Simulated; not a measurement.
# SiGeH5+ (triplet): one geometry, many settings

What do other methods and options give for SiGeH5+ (triplet) at this geometry, and how long do they take?

Method: the settings change from run to run; program: unnamed code, Gaussian basis.

21 further runs of the same task are left out: 9 that didn't finish, 12 set aside as unsound or not needed. Runs told in other sessions of the task aren't counted.

## Step 1: The system

The geometry is a PBE0/def2-TZVP stationary point (not a proven minimum) of the parent state, kept for this charge and spin. No spin-orbit coupling is included. The filled d shell of Ge may be among the frozen orbitals whatever the setting's name suggests.

7 atoms, charge 1, spin multiplicity 3.

Atoms are counted from 1 here; the program's logs count them from 0.

Bond lengths: Si1–Ge2 2.372 Å, Si1–H3 1.489 Å, Si1–H4 1.489 Å, Ge2–H5 1.537 Å, Ge2–H6 1.541 Å, Ge2–H7 1.537 Å. Angles: Ge2–Si1–H3 113.5°, Ge2–Si1–H4 113.5°, H3–Si1–H4 109.6°, Si1–Ge2–H5 109.6°, Si1–Ge2–H6 112.2°, Si1–Ge2–H7 109.6°, H5–Ge2–H6 108.4°, H5–Ge2–H7 108.7°, H6–Ge2–H7 108.4°.

As a file:

```
Si   -0.0815    0.0000    1.6989
Ge    0.0162    0.0000   -0.6709
H     0.5131   -1.2169    2.3175
H     0.5131    1.2169    2.3175
H    -0.6949    1.2490   -1.2159
H     1.4662    0.0000   -1.1928
H    -0.6949   -1.2490   -1.2159
```

## Step 2: MRCISD+Q(relaxed)(6,4)/STO-3G

File in.yaml:

```yaml
crystal:
  periodic: [false, false, false]
  atoms:
    - {symbol: Si, position_ang: [-0.081543, 0.000000, 1.698859]}
    - {symbol: Ge, position_ang: [0.016230, 0.000000, -0.670868]}
    - {symbol: H, position_ang: [0.513083, -1.216854, 2.317500]}
    - {symbol: H, position_ang: [0.513083, 1.216854, 2.317500]}
    - {symbol: H, position_ang: [-0.694920, 1.249004, -1.215853]}
    - {symbol: H, position_ang: [1.466162, 0.000000, -1.192785]}
    - {symbol: H, position_ang: [-0.694920, -1.249004, -1.215853]}
basis:
  gaussian: {orbitals: STO-3G}
total_charge: 1
magnetization: {spin_polarized: false, initial_magnetization: 2}
correlation: {method: fic_mrcisd_q_relaxed, electrons: outside_noble_gas, active_space: {window: {electrons: 6, orbitals: 4}}}
```

Started as:

```console
dft run in.yaml --threads 1 --pin off --events-out ev --progress --plain --max-ram 2393MiB
```

The log of the run, shortened:

```text
Functional definition: HF
  name "HF"
  cite "Fock, Z. Phys. 61, 126 (1930) doi:10.1007/BF01340294"
  parent pbe
[...]
339 factors; integrals over basis functions are off by at most 3.2e-5 eV
[...]
mean field -63672.82478984 eV, -2339.9331520360 hartree, gradient 4.7e-6 eV, S^2 2.000000; 0 other end points of the search recorded, 0 dependent functions left out
reference -63672.82478984 eV, -2339.9331520360 hartree; 26, 24 occupied and 6, 8 virtual orbitals, 339 factors
state -63672.82607627 eV, -2339.9331993112 hartree
contracted CI cycle   1: correlation 0.00000000 eV, 0.0000000000 hartree, residual 9.47e0 eV
contracted CI cycle   2: correlation -2.50683951 eV, -0.0921246528 hartree, residual 1.76e0 eV
contracted CI cycle   3: correlation -2.59345014 eV, -0.0953075346 hartree, residual 4.24e-1 eV
contracted CI cycle   4: correlation -2.59862890 eV, -0.0954978505 hartree, residual 1.28e-1 eV
contracted CI cycle   5: correlation -2.59914136 eV, -0.0955166833 hartree, residual 4.35e-2 eV
contracted CI cycle   6: correlation -2.59920148 eV, -0.0955188924 hartree, residual 1.40e-2 eV
contracted CI cycle   7: correlation -2.59920808 eV, -0.0955191352 hartree, residual 4.96e-3 eV
contracted CI cycle   8: correlation -2.59920878 eV, -0.0955191609 hartree, residual 1.41e-3 eV
contracted CI cycle   9: correlation -2.59920884 eV, -0.0955191630 hartree, residual 3.87e-4 eV
state -63672.82607627 eV, -2339.9331993112 hartree; corrected -63675.63505892 eV, -2340.0364275196 hartree
WARN: 2 active orbitals are nearly empty or full. The corrections depend on them more than the energy does, and are more stable in an active space without them
Total energy: -63675.63505892 eV, -2340.0364275196 hartree
```

It took 0.82 s on 1 thread of AMD EPYC 7B13, shared host.

From the report: 16 determinants; active occupations 2.00, 2.00, 1.00, 1.00. The report marks this result as in doubt.

## Step 3: CCSD(T) on UHF/cc-pVDZ

Edit in.yaml of step 2 so:

```diff
@@ -11,5 +11,6 @@
 basis:
-  gaussian: {orbitals: STO-3G}
+  gaussian: {orbitals: cc-pVDZ}
 total_charge: 1
-magnetization: {spin_polarized: false, initial_magnetization: 2}
-correlation: {method: fic_mrcisd_q_relaxed, electrons: outside_noble_gas, active_space: {window: {electrons: 6, orbitals: 4}}}
+magnetization: {spin_polarized: true, initial_magnetization: 2}
+correlation: {method: ccsd_t, electrons: outside_noble_gas}
+accuracy: high
```

The command is unchanged.

The log of the run, shortened:

```text
Functional definition: HF
  name "HF"
  cite "Fock, Z. Phys. 61, 126 (1930) doi:10.1007/BF01340294"
  parent pbe
[...]
1595 factors; integrals over basis functions are off by at most 4.7e-9 eV
[...]
mean field -64402.98183556 eV, -2366.7659285480 hartree, gradient 1.9e-8 eV, S^2 2.008726; 3 other end points of the search recorded, 0 dependent functions left out
determinant -64402.98183556 eV, -2366.7659285480 hartree, with singles and doubles -64408.82551251 eV, -2366.9806797149 hartree
determinant -64401.48451260 eV, -2366.7109029439 hartree, with singles and doubles -64407.26373312 eV, -2366.9232853809 hartree
determinant -64401.39810306 eV, -2366.7077274520 hartree, with singles and doubles -64407.28380792 eV, -2366.9240231159 hartree
determinant -64400.04014348 eV, -2366.6578233580 hartree, with singles and doubles -64406.58023805 eV, -2366.8981674002 hartree
19 core orbitals not correlated: weight in the atoms' cores, before any rotation towards them, 0.999 or more for the frozen orbitals, at most 0.000 for the correlated occupied ones
reference -64402.98183556 eV, -2366.7659285480 hartree; 7, 5 occupied and 44, 46 virtual orbitals, 1595 factors
second order -4.55020688 eV of doubles, -0.00000000 eV of singles
cycle   1  -5.84389566 eV  change   -2.2e-4 eV  update   1.1e-3
[...]
cycle  20  -5.84432417 eV  change   4.1e-11 eV  update  9.2e-10
perturbative correction -0.14433703 eV, -0.0053042879 hartree
Total energy: -64408.97049676 eV, -2366.9860077876 hartree
```

Run time: 17 s. Hardware: 1 thread of AMD EPYC 7B13, shared host; peak memory 0.36 GiB.

From the report: ⟨S²⟩ of the determinant 2.009 (pure triplet: 2.00); correlation -5.9887 eV; T1 0.019; largest double amplitude 0.03.

## Step 4: CCSD(T) on UHF/STO-3G

Edit in.yaml of step 3 so:

```diff
@@ -11,6 +11,7 @@
 basis:
-  gaussian: {orbitals: cc-pVDZ}
+  gaussian: {orbitals: STO-3G}
 total_charge: 1
 magnetization: {spin_polarized: true, initial_magnetization: 2}
-correlation: {method: ccsd_t, electrons: outside_noble_gas}
-accuracy: high
+hamiltonian: {pseudopotentials: {relativity: none}}
+correlation: {method: ccsd_t, electrons: valence}
+output: {forces: true}
```

Same command.

The log of the run, shortened:

```text
Functional definition: HF
  name "HF"
  cite "Fock, Z. Phys. 61, 126 (1930) doi:10.1007/BF01340294"
  parent pbe
[...]
339 factors; integrals over basis functions are off by at most 3.2e-5 eV
[...]
mean field -63672.84450340 eV, -2339.9338764960 hartree, gradient 6.5e-6 eV, S^2 2.002489; 3 other end points of the search recorded, 0 dependent functions left out
determinant -63672.84450340 eV, -2339.9338764960 hartree, with singles and doubles -63675.67519582 eV, -2340.0379025236 hartree
determinant -63670.93035240 eV, -2339.8635327439 hartree, with singles and doubles -63673.73239458 eV, -2339.9665058949 hartree
determinant -63670.70280092 eV, -2339.8551703812 hartree, with singles and doubles -63674.04144683 eV, -2339.9778633556 hartree
determinant -63669.76207841 eV, -2339.8205994669 hartree, with singles and doubles -63673.19732307 eV, -2339.9468423797 hartree
[...]
second order -1.84327999 eV of doubles, -0.00000000 eV of singles
cycle   1  -2.83053494 eV  change    1.6e-4 eV  update   9.3e-4
[...]
cycle  12  -2.83061411 eV  change   -1.2e-6 eV  update   5.0e-7
perturbative correction -0.03390475 eV, -0.0012459767 hartree
[...]
Total energy: -63675.70902227 eV, -2340.0391456225 hartree
Atom 0 at    -0.081543     0.000000     1.698859 Å, force    -0.807666    -0.000000     3.579466 eV/Å
Atom 1 at     0.016230     0.000000    -0.670868 Å, force     0.999133     0.000000    -4.789388 eV/Å
Atom 2 at     0.513083    -1.216854     2.317500 Å, force     0.013931    -0.079609    -1.032762 eV/Å
Atom 3 at     0.513083     1.216854     2.317500 Å, force     0.013931     0.079609    -1.032762 eV/Å
Atom 4 at    -0.694920     1.249004    -1.215853 Å, force     0.355064    -0.633864     1.181244 eV/Å
Atom 5 at     1.466162     0.000000    -1.192785 Å, force    -0.929458     0.000000     0.912959 eV/Å
Atom 6 at    -0.694920    -1.249004    -1.215853 Å, force     0.355064     0.633864     1.181244 eV/Å
Dipole moment:    -0.041908    -0.000000     0.493938 e Å
```

Wall time 1.9 s (1 thread of AMD EPYC 7B13, shared host).

From the report: ⟨S²⟩ of the determinant 2.002 (pure triplet: 2.00); correlation -2.8645 eV; T1 0.007; largest double amplitude 0.05.

## Step 5: CCSD on UHF/6-31G*

Edit in.yaml of step 4 so:

```diff
@@ -11,7 +11,5 @@
 basis:
-  gaussian: {orbitals: STO-3G}
+  gaussian: {orbitals: "6-31G*"}
 total_charge: 1
 magnetization: {spin_polarized: true, initial_magnetization: 2}
-hamiltonian: {pseudopotentials: {relativity: none}}
-correlation: {method: ccsd_t, electrons: valence}
-output: {forces: true}
+correlation: {method: ccsd, electrons: valence}
```

Launched as before.

The log of the run, shortened:

```text
Functional definition: HF
  name "HF"
  cite "Fock, Z. Phys. 61, 126 (1930) doi:10.1007/BF01340294"
  parent pbe
[...]
635 factors; integrals over basis functions are off by at most 9.0e-4 eV
[...]
mean field -64395.44982899 eV, -2366.4891324118 hartree, gradient 2.5e-6 eV, S^2 2.007213; 2 other end points of the search recorded, 0 dependent functions left out
determinant -64395.44982899 eV, -2366.4891324118 hartree, with singles and doubles -64404.51586221 eV, -2366.8223029876 hartree
determinant -64393.88689105 eV, -2366.4316955019 hartree, with singles and doubles -64402.95933136 eV, -2366.7651015339 hartree
determinant -64393.79789076 eV, -2366.4284248017 hartree, with singles and doubles -64403.02320410 eV, -2366.7674488137 hartree
14 core orbitals not correlated: weight in the atoms' cores, before any rotation towards them, 1.000 or more for the frozen orbitals, at most 0.000 for the correlated occupied ones
reference -64395.44982899 eV, -2366.4891324118 hartree; 12, 10 occupied and 38, 40 virtual orbitals, 635 factors
second order -8.34691969 eV of doubles, -0.00000000 eV of singles
cycle   1  -9.06480383 eV  change    1.2e-3 eV  update   1.5e-3
[...]
cycle   8  -9.06561482 eV  change    2.3e-5 eV  update   8.7e-6
Total energy: -64404.51544381 eV, -2366.8222876117 hartree
```

Wall time 8 s (1 thread of AMD EPYC 7B13, shared host).

From the report: ⟨S²⟩ of the determinant 2.007 (pure triplet: 2.00); correlation -9.0656 eV; T1 0.017; largest double amplitude 0.03.

## Step 6: BCCD(T)/6-31G

Edit in.yaml of step 5 so:

```diff
@@ -11,5 +11,7 @@
 basis:
-  gaussian: {orbitals: "6-31G*"}
+  gaussian: {orbitals: 6-31G}
 total_charge: 1
-magnetization: {spin_polarized: true, initial_magnetization: 2}
-correlation: {method: ccsd, electrons: valence}
+magnetization: {spin_polarized: false, initial_magnetization: 2}
+hamiltonian: {xc: {name: B3LYP}}
+correlation: {method: bccd_t, electrons: valence}
+output: {forces: true}
```

The command is unchanged.

The log of the run, shortened:

```text
Functional definition: B3LYP
  name "B3LYP"
  cite "Stephens, Devlin, Chabalowski & Frisch, J. Phys. Chem. 98, 11623 (1994) doi:10.1021/j100096a001"
  cite "Becke, Phys. Rev. A 38, 3098 (1988) doi:10.1103/PhysRevA.38.3098"
  cite "Lee, Yang & Parr, Phys. Rev. B 37, 785 (1988) doi:10.1103/PhysRevB.37.785"
  cite "Vosko, Wilk & Nusair, Can. J. Phys. 58, 1200 (1980) doi:10.1139/p80-159"
[...]
550 factors; integrals over basis functions are off by at most 4.1e-4 eV
[...]
mean field -64456.17011275 eV, -2368.7205616821 hartree, gradient 2.3e-6 eV, S^2 2.000000; 2 other end points of the search recorded, 0 dependent functions left out
[...]
14 core orbitals not correlated: weight in the atoms' cores, before any rotation towards them, 1.000 or more for the frozen orbitals, at most 0.000 for the correlated occupied ones
[...]
second order -7.10927749 eV of doubles, -0.34862333 eV of singles
cycle   1  -7.50243173 eV  change   -5.5e-2 eV  update   7.3e-2
[...]
cycle  15  -7.90796957 eV  change    2.2e-7 eV  update   5.3e-7
perturbative correction -0.11394124 eV, -0.0041872634 hartree
[...]
Total energy: -64400.12757373 eV, -2366.6610363604 hartree
Atom 0 at    -0.081543     0.000000     1.698859 Å, force    -0.950045     0.000000     3.385311 eV/Å
Atom 1 at     0.016230     0.000000    -0.670868 Å, force     0.858110    -0.000001    -4.114650 eV/Å
Atom 2 at     0.513083    -1.216854     2.317500 Å, force     0.165885    -0.859099    -0.472238 eV/Å
Atom 3 at     0.513083     1.216854     2.317500 Å, force     0.165885     0.859099    -0.472237 eV/Å
Atom 4 at    -0.694920     1.249004    -1.215853 Å, force    -0.285382     0.482743     0.635842 eV/Å
Atom 5 at     1.466162     0.000000    -1.192785 Å, force     0.330929    -0.000000     0.402129 eV/Å
Atom 6 at    -0.694920    -1.249004    -1.215853 Å, force    -0.285382    -0.482742     0.635843 eV/Å
Dipole moment:     0.008318    -0.000000     0.405929 e Å
```

It took 14 s on 1 thread of AMD EPYC 7B13, shared host.

From the report: correlation -8.0219 eV; largest double amplitude 0.03.

## Step 7: BCCD on UHF/cc-pVDZ

Edit in.yaml of step 6 so:

```diff
@@ -11,7 +11,8 @@
 basis:
-  gaussian: {orbitals: 6-31G}
+  gaussian: {orbitals: cc-pVDZ}
 total_charge: 1
-magnetization: {spin_polarized: false, initial_magnetization: 2}
-hamiltonian: {xc: {name: B3LYP}}
-correlation: {method: bccd_t, electrons: valence}
+magnetization: {spin_polarized: true, initial_magnetization: 2}
+correlation: {method: bccd, electrons: outside_noble_gas}
+accuracy: high
+scf: {lower_state_search: full}
 output: {forces: true}
```

Same command.

The log of the run, shortened:

```text
Functional definition: HF
  name "HF"
  cite "Fock, Z. Phys. 61, 126 (1930) doi:10.1007/BF01340294"
  parent pbe
[...]
1595 factors; integrals over basis functions are off by at most 4.7e-9 eV
[...]
mean field -64402.98183556 eV, -2366.7659285480 hartree, gradient 1.9e-8 eV, S^2 2.008726; 12 other end points of the search recorded, 0 dependent functions left out
determinant -64402.98183556 eV, -2366.7659285480 hartree, with singles and doubles -64408.82551251 eV, -2366.9806797149 hartree
determinant -64401.48451260 eV, -2366.7109029439 hartree, with singles and doubles -64407.26373312 eV, -2366.9232853809 hartree
determinant -64401.39810306 eV, -2366.7077274521 hartree, with singles and doubles -64407.28381051 eV, -2366.9240232114 hartree
determinant -64401.21478920 eV, -2366.7009907919 hartree, with singles and doubles -64407.20341990 eV, -2366.9210689110 hartree
[...]
second order -4.55020688 eV of doubles, -0.00000000 eV of singles
cycle   1  -5.83834728 eV  change    5.3e-3 eV  update   6.3e-3
[...]
cycle  22  -5.83673349 eV  change   3.3e-10 eV  update  5.7e-10
[...]
Total energy: -64408.81856905 eV, -2366.9804245474 hartree
Atom 0 at    -0.081543     0.000000     1.698859 Å, force    -0.637571     0.000000     3.608740 eV/Å
Atom 1 at     0.016230     0.000000    -0.670868 Å, force     0.868818    -0.000000    -4.211500 eV/Å
Atom 2 at     0.513083    -1.216854     2.317500 Å, force     0.003351    -0.527404    -0.666754 eV/Å
Atom 3 at     0.513083     1.216854     2.317500 Å, force     0.003351     0.527404    -0.666754 eV/Å
Atom 4 at    -0.694920     1.249004    -1.215853 Å, force    -0.213958     0.343464     0.728533 eV/Å
Atom 5 at     1.466162     0.000000    -1.192785 Å, force     0.189967    -0.000000     0.479202 eV/Å
Atom 6 at    -0.694920    -1.249004    -1.215853 Å, force    -0.213958    -0.343464     0.728533 eV/Å
Dipole moment:     0.008172     0.000000     0.455542 e Å
```

Run time: 50 s. Hardware: 1 thread of AMD EPYC 7B13, shared host; peak memory 0.68 GiB.

From the report: ⟨S²⟩ of the determinant 2.009 (pure triplet: 2.00); correlation -5.8367 eV; largest double amplitude 0.03.

## Step 8: All runs side by side

Where basis and cores are those of an earlier UCCSDT(Q)/cc-pVDZ run (-64409.0151 eV), and the records show the same count of frozen orbitals and kind of state, the miss against it is given; a blank cell means that this couldn't be shown. † marks a result that the program doubts.

```
                            level         correlated  functions  energy (eV)  from UCCSDT(Q) (meV)    time
  MRCISD+Q(relaxed)(6,4)/STO-3G †  outside noble gas         32  -63675.6351                        0.82 s
           CCSD(T) on UHF/cc-pVDZ  outside noble gas         70  -64408.9705                  44.6    17 s
            CCSD(T) on UHF/STO-3G            valence         32  -63675.7090                         1.9 s
               CCSD on UHF/6-31G*            valence         64  -64404.5154                           8 s
BCCD(T)/6-31G (on B3LYP orbitals)            valence         52  -64400.1276                          14 s
              BCCD on UHF/cc-pVDZ  outside noble gas         70  -64408.8186                 196.5    50 s
```

## Step 9: What came out

| quantity | value |
| --- | --- |
| runs | 6 |
| quickest | MRCISD+Q(relaxed)(6,4)/STO-3G †, 0.82 s |
| slowest | BCCD on UHF/cc-pVDZ, 50 s |

What this shows: Total energies in different bases, with other cores or another treatment of relativity can't be set against each other. «valence» and «outside noble gas» are the program's key words; the logs give how many orbitals each freezes, and for Ga to Kr the 3d shell needn't follow the word's plain sense. BCCD on UHF/cc-pVDZ took 60 times as long as MRCISD+Q(relaxed)(6,4)/STO-3G †; the jobs differ in more than the method. Among the correlated runs with a miss given, it spans +45 to +197 meV.
